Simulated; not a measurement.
# Molecular dynamics of Li$_{7}$Be$_{8}$H$_{24}$, charge -1

Input:

```yaml
accuracy: low
crystal:
  lattice:
    - [2.808464, 4.003861, 4.432048]
    - [2.808464, -4.003861, 4.432048]
    - [8.69878, 0.0, 0.0]
  atoms:
    - { symbol: Li, position: [0.16853039, 0.55197142, 0.14002116] }
    - { symbol: Li, position: [0.36470954, 0.99885049, 0.37542016] }
    - { symbol: Li, position: [0.85995241, 0.93997186, 0.16254762] }
    - { symbol: Be, position: [0.0239546, 0.25972114, 0.1308826] }
    - { symbol: Be, position: [0.48091971, 0.3501684, 0.86613352] }
    - { symbol: Be, position: [0.02832326, 0.26264763, 0.61623628] }
    - { symbol: Be, position: [0.58297384, 0.37069839, 0.27182264] }
    - { symbol: H, position: [1.04658104, 0.12329336, 0.03155702] }
    - { symbol: H, position: [0.81500256, 0.45322011, 0.12786439] }
    - { symbol: H, position: [0.50310083, 0.29920187, 0.74003788] }
    - { symbol: H, position: [0.04851092, 0.0407849, 0.31075277] }
    - { symbol: H, position: [0.24635728, 0.33813291, 0.00678342] }
    - { symbol: H, position: [0.82496489, 0.42715495, 0.55177921] }
    - { symbol: H, position: [0.6922583, 0.28011234, 0.85855554] }
    - { symbol: H, position: [0.25689293, 0.16976684, 0.49521636] }
    - { symbol: H, position: [0.5233334, 0.5416692, 0.10009684] }
    - { symbol: H, position: [0.04936101, 0.3606942, 0.72610635] }
    - { symbol: H, position: [0.59638584, 0.17021794, 0.28154771] }
    - { symbol: H, position: [0.5576418, 0.34957156, 0.46023614] }
    - { symbol: Li, position: [0.29207522, -0.01538241, 0.86908761] }
    - { symbol: Li, position: [0.78230394, 0.08942283, 0.51408417] }
    - { symbol: Li, position: [0.76006693, 0.51514999, 0.94234155] }
    - { symbol: Li, position: [0.31624841, 0.4677463, 0.64490733] }
    - { symbol: Be, position: [0.55104773, 0.78893014, 0.63714198] }
    - { symbol: Be, position: [0.9792999, 0.60391837, 0.44317296] }
    - { symbol: Be, position: [0.5035712, 0.74625752, 0.14486594] }
    - { symbol: Be, position: [0.95157788, 0.84447629, 0.86473329] }
    - { symbol: H, position: [0.47589528, 0.77284043, 0.52671321] }
    - { symbol: H, position: [0.49568445, 0.93787504, 0.70825918] }
    - { symbol: H, position: [0.90326703, 0.64053503, 0.31342016] }
    - { symbol: H, position: [0.50170659, 0.56275378, 0.80173693] }
    - { symbol: H, position: [0.7896914, 0.72997785, 0.59575044] }
    - { symbol: H, position: [0.29667487, 0.81170484, 0.09992336] }
    - { symbol: H, position: [0.20476106, 0.66638763, 0.35885278] }
    - { symbol: H, position: [0.73358563, 0.76259497, 0.97952523] }
    - { symbol: H, position: [0.93637505, 1.04812946, 0.71444357] }
    - { symbol: H, position: [0.52056623, 0.80680873, 0.24829635] }
    - { symbol: H, position: [0.08523193, 0.67378889, 0.84780907] }
    - { symbol: H, position: [-0.01598712, 0.92546635, 0.97953252] }
total_charge: -1
basis:
  ecutwfc: 420.0
kpoints:
  mp_grid: { grid: [2, 2, 2] }
hamiltonian:
  xc: pbe
scf:
  occupations: { method: fermi_dirac, width: 0.05 }
  lower_state_search: "off"
md:
  timestep: 0.75
  n_steps: 240
  ensemble: nvt_langevin
  temperature: 1950.0
  initial_velocities: maxwell_boltzmann
  seed: 869348
  friction: 0.05
```

Run as:

```bash
$ dft run input.yaml --threads 1 --pin off --max-ram 3072MiB --backend cpu --events-out ev --progress --plain --runs-dir out
```

It goes on from the last frame of an earlier run, with new velocities.

Output, in part (step lines):

```
md step     0: t =     0.00 fs  T =  1900.0 K  F+E_penalty+E_count = -2553.59301436 eV  E_kin = 9.578166 eV  (7 SCF iters)
md step     1: t =     0.75 fs  T =  1893.6 K  F+E_penalty+E_count = -2553.85868725 eV  E_kin = 9.546085 eV  (6 SCF iters)
md step     2: t =     1.50 fs  T =  1886.0 K  F+E_penalty+E_count = -2554.10910020 eV  E_kin = 9.507728 eV  (6 SCF iters)
md step     3: t =     2.25 fs  T =  1969.1 K  F+E_penalty+E_count = -2554.33571751 eV  E_kin = 9.926444 eV  (6 SCF iters)
md step     4: t =     3.00 fs  T =  1954.4 K  F+E_penalty+E_count = -2554.44531947 eV  E_kin = 9.852444 eV  (6 SCF iters)
md step     5: t =     3.75 fs  T =  1916.5 K  F+E_penalty+E_count = -2554.39378059 eV  E_kin = 9.661403 eV  (5 SCF iters)
md step     6: t =     4.50 fs  T =  1850.9 K  F+E_penalty+E_count = -2554.22560129 eV  E_kin = 9.330871 eV  (6 SCF iters)
md step     7: t =     5.25 fs  T =  1887.7 K  F+E_penalty+E_count = -2553.98634667 eV  E_kin = 9.516351 eV  (6 SCF iters)
[... lines left out ...]
```

The steps, from the saved trajectory:

```json
{"time (fs)": "0.0", "T (K)": "1900", "potential energy less start (eV)": "0.000"}
{"time (fs)": "6.0", "T (K)": "1861", "potential energy less start (eV)": "-0.103"}
{"time (fs)": "12.0", "T (K)": "1931", "potential energy less start (eV)": "1.278"}
{"time (fs)": "18.0", "T (K)": "2015", "potential energy less start (eV)": "-0.303"}
{"time (fs)": "24.0", "T (K)": "1394", "potential energy less start (eV)": "2.097"}
{"time (fs)": "30.0", "T (K)": "1538", "potential energy less start (eV)": "2.991"}
{"time (fs)": "36.0", "T (K)": "2257", "potential energy less start (eV)": "0.879"}
{"time (fs)": "42.0", "T (K)": "1943", "potential energy less start (eV)": "1.914"}
{"time (fs)": "48.0", "T (K)": "1822", "potential energy less start (eV)": "1.976"}
{"time (fs)": "54.0", "T (K)": "1678", "potential energy less start (eV)": "3.149"}
{"time (fs)": "60.0", "T (K)": "1310", "potential energy less start (eV)": "3.450"}
{"time (fs)": "66.0", "T (K)": "1528", "potential energy less start (eV)": "3.264"}
{"time (fs)": "72.0", "T (K)": "1642", "potential energy less start (eV)": "2.180"}
{"time (fs)": "78.0", "T (K)": "1701", "potential energy less start (eV)": "1.362"}
{"time (fs)": "84.0", "T (K)": "2194", "potential energy less start (eV)": "1.881"}
{"time (fs)": "90.0", "T (K)": "1858", "potential energy less start (eV)": "1.845"}
{"time (fs)": "96.0", "T (K)": "1483", "potential energy less start (eV)": "3.426"}
{"time (fs)": "102.0", "T (K)": "1634", "potential energy less start (eV)": "3.427"}
{"time (fs)": "108.0", "T (K)": "1752", "potential energy less start (eV)": "4.093"}
{"time (fs)": "114.0", "T (K)": "1978", "potential energy less start (eV)": "2.631"}
{"time (fs)": "120.0", "T (K)": "1524", "potential energy less start (eV)": "3.261"}
{"time (fs)": "126.0", "T (K)": "2084", "potential energy less start (eV)": "1.791"}
{"time (fs)": "132.0", "T (K)": "1653", "potential energy less start (eV)": "3.871"}
{"time (fs)": "138.0", "T (K)": "1681", "potential energy less start (eV)": "3.497"}
{"time (fs)": "144.0", "T (K)": "1440", "potential energy less start (eV)": "5.099"}
{"time (fs)": "150.0", "T (K)": "1683", "potential energy less start (eV)": "4.288"}
{"time (fs)": "156.0", "T (K)": "1773", "potential energy less start (eV)": "2.107"}
{"time (fs)": "162.0", "T (K)": "1793", "potential energy less start (eV)": "2.378"}
{"time (fs)": "168.0", "T (K)": "1619", "potential energy less start (eV)": "3.033"}
{"time (fs)": "174.0", "T (K)": "1793", "potential energy less start (eV)": "3.960"}
{"time (fs)": "180.0", "T (K)": "1803", "potential energy less start (eV)": "3.953"}
```

All steps were run. The mean temperature of the second half is 11 % below the set value. A run of 0.18 ps of so small a system gives no equilibrium averages. Limits of this set-up: coarse k mesh, low accuracy level, charged cell in a uniform background, uncorrected.

Mean squared displacements from the first frame to the last, about the centre of mass: Li 1.78 Å², Be 0.83 Å², H 2.18 Å².

Last frame:

```xyz
39
Lattice="2.8085 4.0039 4.4320 2.8085 -4.0039 4.4320 8.6988 0.0000 0.0000" Properties=species:S:1:pos:R:3
Li 3.686 -0.782 3.450
Li 6.473 -2.906 6.291
Li 6.106 0.161 9.004
Be 0.813 -1.637 1.529
Be 10.166 0.816 3.727
Be 5.148 -1.016 1.679
Be 5.700 0.724 3.905
H 2.522 3.087 6.462
H 4.757 1.983 7.026
H 9.161 1.111 2.698
H 1.299 -1.054 0.389
H 2.788 0.588 3.452
H 7.987 1.974 6.855
H 11.585 1.153 5.153
H 4.054 -0.319 1.103
H 5.003 0.123 5.085
H 5.920 -0.161 2.852
H 5.301 1.824 2.948
H 6.738 1.272 4.644
Li 7.308 0.064 1.442
Li 8.036 2.436 2.633
Li 10.635 -0.281 5.355
Li 6.873 -2.300 3.095
Be 8.599 -1.453 5.211
Be 8.050 0.076 6.608
Be 4.620 -1.052 5.991
Be 12.629 0.649 7.296
H 8.103 -2.081 4.322
H 9.709 -2.106 5.936
H 6.934 0.655 7.241
H 9.460 -0.074 4.344
H 7.453 -0.820 5.721
H 3.777 -1.722 4.694
H 6.485 -4.409 2.797
H 13.612 -0.450 7.119
H 11.911 -1.721 9.747
H 5.635 -1.798 6.088
H 8.626 -3.524 2.764
H 10.297 -3.824 4.258
```

Time of the run: 17 min on 1 thread of Arm Neoverse V2, with other jobs on the host, peak memory 0.65 GiB.
